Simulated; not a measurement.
**Mn3GaC (Pm-3m): Heisenberg exchange couplings in Python**

Wanted for Mn3GaC (Pm-3m): the Heisenberg exchange couplings.

All numbers are computed with an electronic-structure code, driven from Python. Level of theory: DFT LDA, plane waves, PAW.

## (1) Starting point

Symmetry: Pm-3m, No. 221, cubic system. The conventional cell has a = 3.896 Å, b = 3.896 Å, c = 3.896 Å, α = 90.00°, β = 90.00°, γ = 90.00°. Around Mn (site symmetry 4/mmm) lie 2 C at 1.95 Å. Ga (site symmetry m-3m) has 12 Mn at 2.75 Å in its first shell of neighbours. Around C (site symmetry m-3m) lie 6 Mn at 1.95 Å.

No structure file is read: the coordinates are typed or built in the script.

## (2) The code

Input file run_jij.py:

```python
"""Heisenberg exchange couplings of Mn3GaC."""

import warnings

import dft as az
import numpy as np

XC = "lda"
CUTOFF_EV = 470
TOLERANCE = 1e-09
FILLING = "Fermi-Dirac"
SIGMA = 0.02

warnings.simplefilter("ignore", az.DeckWarning)

system = (
    az.Lattice.of([3.896, 0.0, 0.0], [0.0, 3.896, 0.0], [0.0, 0.0, 3.896])
    .atom("Mn", [0.0, 0.5, 0.5])
    .atom("Mn", [0.5, 0.0, 0.5])
    .atom("Mn", [0.5, 0.5, 0.0])
    .atom("Ga", [0.0, 0.0, 0.0])
    .atom("C", [0.5, 0.5, 0.5])
    .moments(Mn=4)
)

setup = system.calculation()
setup = setup.functional(XC)
setup = setup.basis(CUTOFF_EV).kpoints(4, center="gamma")
setup = setup.eigensolver("davidson", mixed_precision=False).scf(tolerance=TOLERANCE, lower_state_search="light")
setup = setup.occupations(FILLING, width=SIGMA)
setup = setup.spin(az.SpinTreatment.COLLINEAR).eigenstates(nscf_kmesh=(6, 6, 6))
setup = setup.exchange_couplings(magnetic=["Mn"])
couplings = setup.run(threads=1).exchange_couplings().to_plain()
for atom in couplings["atoms"]:
    print(atom["site"]["symbol"], atom["role"], "moment", round(atom["moment_mub"], 3), "muB")
shells = {}
for pair in couplings["pairs"]:
    key = (pair["site"], pair["partner"], round(float(np.linalg.norm(pair["displacement_ang"])), 2))
    shells.setdefault(key, []).append(1000 * pair["coupling_ev"])
print("site partner distance (A)  count  mean J (meV)")
for (i, j, d), values in sorted(shells.items(), key=lambda item: item[0][2])[:10]:
    print(f"{i:4d} {j:7d} {d:12.2f} {len(values):6d} {np.mean(values):13.3f}")
print("mean-field order:", couplings["mean_field_order"])
```

## (3) The calls as engine input

The package turns the script's settings into the engine's input:

```yaml
crystal:
  lattice:
    - [3.896, 0.0, 0.0]
    - [0.0, 3.896, 0.0]
    - [0.0, 0.0, 3.896]
  atoms:
    - { symbol: Mn, position: [0.0, 0.5, 0.5] }
    - { symbol: Mn, position: [0.5, 0.0, 0.5] }
    - { symbol: Mn, position: [0.5, 0.5, 0.0] }
    - { symbol: Ga, position: [0.0, 0.0, 0.0] }
    - { symbol: C, position: [0.5, 0.5, 0.5] }
basis:
  ecutwfc: 470.0
kpoints:
  mp_grid:
    grid: [4, 4, 4]
    shift: [0.0, 0.0, 0.0]
hamiltonian:
  xc: lda
magnetization:
  spin_polarized: true
  per_species:
    Mn: 4.0
scf:
  convergence:
    dr2_threshold: 1.0e-09
  lower_state_search: light
  occupations:
    method: fermi_dirac
    width: 0.02
  eigensolver:
    kind: davidson
    mixed_precision: false
output:
  eigenstates:
    nscf_kmesh:
      grid: [6, 6, 6]
    exchange_couplings:
      magnetic:
        - { species: Mn }
```

## (4) Launch

Launch:

```sh
> python run_jij.py
```

Standard output:

```text
RunWarning: an SCF from ferrimagnetic starting moments (4.00, 4.00, -4.00, 0.00, 0.00 Bohr magnetons, atom by atom) was not made, by what the run has read of turns of its moments that order reads lower: the deck asks for what bars it, or types moments that do (magnetization.spin_polarized, in the input reference, [...]
Mn magnetic moment 1.424 muB
Mn magnetic moment 1.424 muB
Mn magnetic moment 1.424 muB
Ga relaxed moment -0.006 muB
C relaxed moment -0.006 muB
site partner distance (A)  count  mean J (meV)
   0       1         2.75      4        -6.277
   0       2         2.75      4        -6.277
   1       0         2.75      4        -6.277
   1       2         2.75      4        -6.277
   2       0         2.75      4        -6.277
   2       1         2.75      4        -6.277
   0       0         3.90      6        -0.898
   1       1         3.90      6        -0.898
   2       2         3.90      6        -0.898
   0       1         4.77      8         1.089
mean-field order: {'temperature_k': 475.19878153620044, 'q_frac': [0.0, 0.0, -0.5]}
```

Caution: the run may have ended on a state that is not the lowest.

(Warnings from the package without file and line, shortened.)

Run time: 2.1 min. Hardware: 1 thread of Arm Neoverse V2, shared host; peak memory 0.82 GiB.

## (5) What the engine kept of the run

The report of the run holds:

```tsv
item	value
SCF cycles in all	17
k-points solved	10
plane waves	1357
bands	45
valence electrons	62
free energy (eV)	-15473.92529
Fermi level (eV)	14.912
```

## (6) Outcome

| quantity | value |
| --- | --- |
| free energy | -15473.9253 eV (-3094.7851 eV/atom) |
| gap on the mesh | none |
| moment, net / absolute | 4.28 / 4.74 μB per cell |

What this shows: Filled and empty levels meet on the mesh: no gap at this level. Reading the output:
- The mesh is modest for a metal, so energies can be off by several to tens of meV an atom and pressures by half a GPa or more; differences at equal mesh fare better.
- Couplings oscillate with the k-mesh and hold for small turns from this magnetic state; mean-field temperatures overestimate ordering, and where the couplings favour a wavevector other than zero the state started from isn't the stable order.
- The script silences the warnings on its input, which a real study should read.
